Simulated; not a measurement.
**CH₅GaO₂Si: single points with varied inputs**

How do the results and run time of CH₅GaO₂Si respond when the settings are drawn wide?

The runs use an electronic-structure code, Gaussian basis; the settings change from run to run.

## Step 1: The geometry

The structure was relaxed beforehand with PBE0-D4 in a triple-zeta def2 set.

SMILES `[SiH3][Ga]1[O]C[O]1`, 10 atoms, charge 0, spin multiplicity 1.

Atoms are counted from 1 here; the program's logs count them from 0.

Bond lengths: Si1–Ga2 2.377 Å, Si1–H6 1.484 Å, Si1–H7 1.484 Å, Si1–H8 1.484 Å, Ga2–O3 1.820 Å, Ga2–O5 1.820 Å, O3–C4 1.414 Å, C4–O5 1.414 Å, C4–H9 1.099 Å, C4–H10 1.099 Å. Angles: Ga2–Si1–H6 109.0°, Ga2–Si1–H7 109.0°, Ga2–Si1–H8 108.8°, H6–Si1–H7 110.2°, H6–Si1–H8 109.9°, H7–Si1–H8 109.9°, Si1–Ga2–O3 141.6°, Si1–Ga2–O5 141.7°, O3–Ga2–O5 76.7°, Ga2–O3–C4 88.7°, O3–C4–O5 105.9°, O3–C4–H9 110.3°, O3–C4–H10 110.3°, O5–C4–H9 110.3°, O5–C4–H10 110.3°, H9–C4–H10 109.6°, Ga2–O5–C4 88.7°.

## Step 2: CAM-B3LYP/x2c-TZVPPall

Set apart from the defaults: unrestricted orbitals, atoms shaken by 0.03 Å, a point charge of 1.00 e beside it.

The input, in.yaml:

```yaml
crystal:
  periodic: [false, false, false]
  atoms:
    - {symbol: Si, position_ang: [-2.279572, -0.487933, -0.546388]}
    - {symbol: Ga, position_ang: [0.036928, 0.015147, -0.025757]}
    - {symbol: O, position_ang: [1.696937, -0.089767, -0.651593]}
    - {symbol: C, position_ang: [2.151564, 0.480567, 0.524627]}
    - {symbol: O, position_ang: [1.053406, 0.759402, 1.324259]}
    - {symbol: H, position_ang: [-3.116722, 0.452863, 0.189454]}
    - {symbol: H, position_ang: [-2.445911, -0.275168, -2.002055]}
    - {symbol: H, position_ang: [-2.518908, -1.936775, -0.126497]}
    - {symbol: H, position_ang: [2.824423, -0.186639, 1.046036]}
    - {symbol: H, position_ang: [2.731619, 1.374234, 0.262617]}
basis:
  gaussian: {orbitals: x2c-TZVPPall, point_charges: [{charge: 1.00, position_ang: [6.683, 0.669, 0.365]}]}
magnetization: {spin_polarized: true, initial_magnetization: 0}
hamiltonian: {xc: {name: CAM-B3LYP}}
output: {forces: true}
```

Started as:

```bash
$ dft run in.yaml --threads 4 --pin off --events-out ev --progress --plain --max-ram 10444MiB
```

The program printed (excerpt; [...] marks lines left out):

```text
Functional definition: CAM-B3LYP
  name "CAM-B3LYP"
  cite "Yanai, Tew & Handy, Chem. Phys. Lett. 393, 51 (2004) doi:10.1016/j.cplett.2004.06.011"
  cite "Iikura, Tsuneda, Yanai & Hirao, J. Chem. Phys. 115, 3540 (2001) doi:10.1063/1.1383587"
  cite "Becke, Phys. Rev. A 38, 3098 (1988) doi:10.1103/PhysRevA.38.3098"
  cite "Lee, Yang & Parr, Phys. Rev. B 37, 785 (1988) doi:10.1103/PhysRevB.37.785"
  cite "Vosko, Wilk & Nusair, Can. J. Phys. 58, 1200 (1980) doi:10.1139/p80-159"
[...]
  # Exact exchange under (alpha + beta erf(omega r))/r, Becke's under what is left of 1/r.
[...]
1479 factors; their error is unknown
349 factors; integrals over basis functions are off by at most 1.3e-5 eV
[...]
mean field -66010.34252329 eV, -2425.8353443137 hartree, gradient 3.1e-5 eV, S^2 0.000000; 0 other end points of the search recorded, 0 dependent functions left out
[...]
reference -66010.34266835 eV, -2425.8353496447 hartree; 36, 36 occupied and 217, 217 virtual orbitals, 1479 factors
Total energy: -66010.34266835 eV, -2425.8353496447 hartree
Relativity: scalar
Atom 0 at    -2.279572    -0.487933    -0.546388 Å, force     0.520760    -0.738402     0.043718 eV/Å
Atom 1 at     0.036928     0.015147    -0.025757 Å, force    -1.951061    -0.012166     0.314869 eV/Å
Atom 2 at     1.696937    -0.089767    -0.651593 Å, force     0.434245    -0.560777    -0.869937 eV/Å
Atom 3 at     2.151564     0.480567     0.524627 Å, force     1.250284     0.728725     0.339225 eV/Å
Atom 4 at     1.053406     0.759402     1.324259 Å, force    -0.425793    -0.076504    -0.328635 eV/Å
Atom 5 at    -3.116722     0.452863     0.189454 Å, force    -0.128068     0.098456     0.195092 eV/Å
Atom 6 at    -2.445911    -0.275168    -2.002055 Å, force     0.020494    -0.134553     0.141025 eV/Å
Atom 7 at    -2.518908    -1.936775    -0.126497 Å, force     0.102793     0.879739    -0.287865 eV/Å
Atom 8 at     2.824423    -0.186639     1.046036 Å, force     0.363142    -0.595265     0.320128 eV/Å
Atom 9 at     2.731619     1.374234     0.262617 Å, force    -0.091918     0.418569     0.142424 eV/Å
Dipole moment:    -1.058670    -0.239084    -0.253278 e Å
```

It took 4 s on 4 threads of AMD EPYC 9R45, shared host; peak memory 1.2 GiB.

Largest force 1.976 eV/Å, dipole 5.35 D, ⟨S²⟩ 0.000.

## Step 3: PBE-QIDH/def2-mTZVPP

Set apart from the defaults: unrestricted orbitals.

The input, in.yaml:

```yaml
crystal:
  periodic: [false, false, false]
  atoms:
    - {symbol: Si, position_ang: [-2.261952, -0.490370, -0.546391]}
    - {symbol: Ga, position_ang: [-0.001674, 0.003379, -0.001078]}
    - {symbol: O, position_ang: [1.688149, -0.126006, -0.665867]}
    - {symbol: C, position_ang: [2.167395, 0.471151, 0.523243]}
    - {symbol: O, position_ang: [1.025577, 0.719348, 1.320260]}
    - {symbol: H, position_ang: [-3.151171, 0.445746, 0.184740]}
    - {symbol: H, position_ang: [-2.449442, -0.336954, -2.010346]}
    - {symbol: H, position_ang: [-2.556818, -1.888182, -0.142783]}
    - {symbol: H, position_ang: [2.854379, -0.210867, 1.042810]}
    - {symbol: H, position_ang: [2.685538, 1.412776, 0.295411]}
basis:
  gaussian: {orbitals: def2-mTZVPP}
magnetization: {spin_polarized: true, initial_magnetization: 0}
hamiltonian: {xc: {name: PBE-QIDH}}
```

Same command.

The program printed (excerpt; [...] marks lines left out):

```text
Functional definition: PBE-QIDH
  name "PBE-QIDH"
  cite "Brémond, Sancho-García, Pérez-Jiménez & Adamo, J. Chem. Phys. 141, 031101 (2014) doi:10.1063/1.4890314"
  cite "Perdew, Burke & Ernzerhof, Phys. Rev. Lett. 77, 3865 (1996) doi:10.1103/PhysRevLett.77.3865"
[...]
1431 factors; integrals over basis functions are off by at most 1.5e-3 eV
[...]
mean field -65432.34927491 eV, -2404.5944842137 hartree, gradient 5.3e-6 eV, S^2 0.000000; 0 other end points of the search recorded, 0 dependent functions left out
17 core orbitals not correlated: weight in the atoms' cores, before any rotation towards them, 1.000 or more for the frozen orbitals, at most 0.000 for the correlated occupied ones
reference -65432.34928842 eV, -2404.5944847101 hartree; 19, 19 occupied and 119, 119 virtual orbitals, 1431 factors
second order -26.53900121 eV of doubles, -0.00000000 eV of singles
Total energy: -65441.19562216 eV, -2404.9195814787 hartree
```

It took 1.9 s on 4 threads of AMD EPYC 9R45, shared host; peak memory 0.57 GiB.

⟨S²⟩ 0.000.

## Step 4: B97/cc-pVTZ

Options: a grid of angular degree 23, high accuracy.

Changes to in.yaml since step 3:

```diff
@@ -14,4 +14,5 @@
 basis:
-  gaussian: {orbitals: def2-mTZVPP}
-magnetization: {spin_polarized: true, initial_magnetization: 0}
-hamiltonian: {xc: {name: PBE-QIDH}}
+  gaussian: {orbitals: cc-pVTZ, final_grid: {core_spheres: 8, valence_spheres: 7, degree: 23}}
+hamiltonian: {xc: {name: B97}}
+accuracy: high
+output: {forces: true}
```

Same command.

The program printed (excerpt; [...] marks lines left out):

```text
Functional definition: B97
  name "B97"
  cite "Becke, J. Chem. Phys. 107, 8554 (1997) doi:10.1063/1.475007"
[...]
      + integral(e_c_pw_opposite_spin*poly(b97_u_opposite, cos0, cos1, cos2))
4213 factors; integrals over basis functions are off by at most 1.5e-8 eV
[...]
mean field -65466.43681214 eV, -2405.8471781014 hartree, gradient 6.3e-8 eV, S^2 0.000000; 0 other end points of the search recorded, 0 dependent functions left out
[...]
reference -65466.43681549 eV, -2405.8471782247 hartree; 36, 36 occupied and 201, 201 virtual orbitals, 4213 factors
Total energy: -65466.43681549 eV, -2405.8471782247 hartree
Atom 0 at    -2.261952    -0.490370    -0.546391 Å, force    -0.134952    -0.026669    -0.034061 eV/Å
Atom 1 at    -0.001674     0.003379    -0.001078 Å, force    -0.205516    -0.045248    -0.049652 eV/Å
Atom 2 at     1.688149    -0.126006    -0.665867 Å, force     0.137876    -0.150293    -0.360526 eV/Å
Atom 3 at     2.167395     0.471151     0.523243 Å, force     0.323898     0.068969     0.080240 eV/Å
Atom 4 at     1.025577     0.719348     1.320260 Å, force    -0.104620     0.159737     0.367042 eV/Å
Atom 5 at    -3.151171     0.445746     0.184740 Å, force    -0.030624     0.012595     0.010443 eV/Å
Atom 6 at    -2.449442    -0.336954    -2.010346 Å, force    -0.018220    -0.001409    -0.029690 eV/Å
Atom 7 at    -2.556818    -1.888182    -0.142783 Å, force    -0.020860    -0.028937     0.003849 eV/Å
Atom 8 at     2.854379    -0.210867     1.042810 Å, force     0.028931    -0.016034     0.016219 eV/Å
Atom 9 at     2.685538     1.412776     0.295411 Å, force     0.024087     0.027289    -0.003864 eV/Å
Dipole moment:    -0.575933    -0.124465    -0.139029 e Å
```

Wall time 7.5 s (4 threads of AMD EPYC 9R45, shared host); peak memory 1.6 GiB.

Largest force 0.414 eV/Å, dipole 2.91 D.

## Step 5: SPW92/def2-TZVPD

Changes to in.yaml since step 4:

```diff
@@ -14,5 +14,4 @@
 basis:
-  gaussian: {orbitals: cc-pVTZ, final_grid: {core_spheres: 8, valence_spheres: 7, degree: 23}}
-hamiltonian: {xc: {name: B97}}
-accuracy: high
+  gaussian: {orbitals: def2-TZVPD}
+hamiltonian: {xc: {name: SPW92}}
 output: {forces: true}
```

Same command.

The program printed (excerpt; [...] marks lines left out):

```text
Functional definition: SPW92
  name "SPW92"
  cite "Dirac, Proc. Camb. Phil. Soc. 26, 376 (1930) doi:10.1017/S0305004100016108"
  cite "Slater, Phys. Rev. 81, 385 (1951) doi:10.1103/PhysRev.81.385"
  cite "Perdew & Wang, Phys. Rev. B 45, 13244 (1992) doi:10.1103/PhysRevB.45.13244"
[...]
1448 factors; their error is unknown
[...]
mean field -65317.89047580 eV, -2400.3882009294 hartree, gradient 5.3e-5 eV, S^2 0.000000; 0 other end points of the search recorded, 0 dependent functions left out
[...]
reference -65317.89053316 eV, -2400.3882030374 hartree; 36, 36 occupied and 223, 223 virtual orbitals, 1448 factors
Total energy: -65317.89053316 eV, -2400.3882030374 hartree
Atom 0 at    -2.261952    -0.490370    -0.546391 Å, force     0.412559     0.086972     0.100270 eV/Å
Atom 1 at    -0.001674     0.003379    -0.001078 Å, force    -0.237606    -0.048959    -0.058883 eV/Å
Atom 2 at     1.688149    -0.126006    -0.665867 Å, force     0.032248     0.062285     0.125129 eV/Å
Atom 3 at     2.167395     0.471151     0.523243 Å, force    -0.554200    -0.120651    -0.132350 eV/Å
Atom 4 at     1.025577     0.719348     1.320260 Å, force     0.105443    -0.030423    -0.092851 eV/Å
Atom 5 at    -3.151171     0.445746     0.184740 Å, force    -0.076467     0.108494     0.087834 eV/Å
Atom 6 at    -2.449442    -0.336954    -2.010346 Å, force     0.000825     0.020431    -0.157595 eV/Å
Atom 7 at    -2.556818    -1.888182    -0.142783 Å, force    -0.016931    -0.149857     0.047787 eV/Å
Atom 8 at     2.854379    -0.210867     1.042810 Å, force     0.195892    -0.239555     0.167168 eV/Å
Atom 9 at     2.685538     1.412776     0.295411 Å, force     0.138236     0.311263    -0.086510 eV/Å
Dipole moment:    -0.556546    -0.120308    -0.134384 e Å
```

Run time: 1.1 s. Hardware: 4 threads of AMD EPYC 9R45, shared host; peak memory 0.41 GiB.

Largest force 0.582 eV/Å, dipole 2.81 D.

## Step 6: r2SCAN50/ANO-RCC-VTZP

Set apart from the defaults: D4 dispersion, high accuracy.

Changes to in.yaml since step 5:

```diff
@@ -14,4 +14,5 @@
 basis:
-  gaussian: {orbitals: def2-TZVPD}
-hamiltonian: {xc: {name: SPW92}}
+  gaussian: {orbitals: ANO-RCC-VTZP}
+hamiltonian: {xc: {name: r2SCAN50}, dispersion: d4}
+accuracy: high
 output: {forces: true}
```

Launched as before.

The program printed (excerpt; [...] marks lines left out):

```text
Functional definition: r2SCAN50
  name "r2SCAN50"
  cite "Bursch, Neugebauer, Ehlert & Grimme, J. Chem. Phys. 156, 134105 (2022) doi:10.1063/5.0086040"
  cite "Furness, Kaplan, Ning, Perdew & Sun, J. Phys. Chem. Lett. 11, 8208 (2020) doi:10.1021/acs.jpclett.0c02405"
  cite "Furness, Kaplan, Ning, Perdew & Sun, J. Phys. Chem. Lett. 11, 9248 (2020) doi:10.1021/acs.jpclett.0c03077"
  parent r2scan
[...]
4544 factors; integrals over basis functions are off by at most 4.1e-9 eV
[...]
mean field -66000.97186081 eV, -2425.4909788193 hartree, gradient 2.6e-8 eV, S^2 0.000000; 0 other end points of the search recorded, 0 dependent functions left out
[...]
reference -66000.97186211 eV, -2425.4909788669 hartree; 36, 36 occupied and 201, 201 virtual orbitals, 4544 factors
Total energy: -66001.04109940 eV, -2425.4935232906 hartree
Relativity: scalar
Atom 0 at    -2.261952    -0.490370    -0.546391 Å, force    -0.090414    -0.018109    -0.022353 eV/Å
Atom 1 at    -0.001674     0.003379    -0.001078 Å, force     0.780525     0.167477     0.188521 eV/Å
Atom 2 at     1.688149    -0.126006    -0.665867 Å, force    -0.523234     0.309205     0.790168 eV/Å
Atom 3 at     2.167395     0.471151     0.523243 Å, force    -0.020270    -0.005055    -0.002777 eV/Å
Atom 4 at     1.025577     0.719348     1.320260 Å, force     0.043319    -0.413124    -0.907039 eV/Å
Atom 5 at    -3.151171     0.445746     0.184740 Å, force     0.163095    -0.136389    -0.105029 eV/Å
Atom 6 at    -2.449442    -0.336954    -2.010346 Å, force     0.056153    -0.016925     0.229687 eV/Å
Atom 7 at    -2.556818    -1.888182    -0.142783 Å, force     0.076505     0.217786    -0.053089 eV/Å
Atom 8 at     2.854379    -0.210867     1.042810 Å, force    -0.272713     0.234935    -0.191328 eV/Å
Atom 9 at     2.685538     1.412776     0.295411 Å, force    -0.212966    -0.339801     0.073239 eV/Å
Dipole moment:    -0.717617    -0.154424    -0.173488 e Å
```

It took 2 min on 4 threads of AMD EPYC 9R45, shared host; peak memory 2.3 GiB.

Largest force 0.998 eV/Å, dipole 3.62 D.

(Part 1 of 2 ends here.)
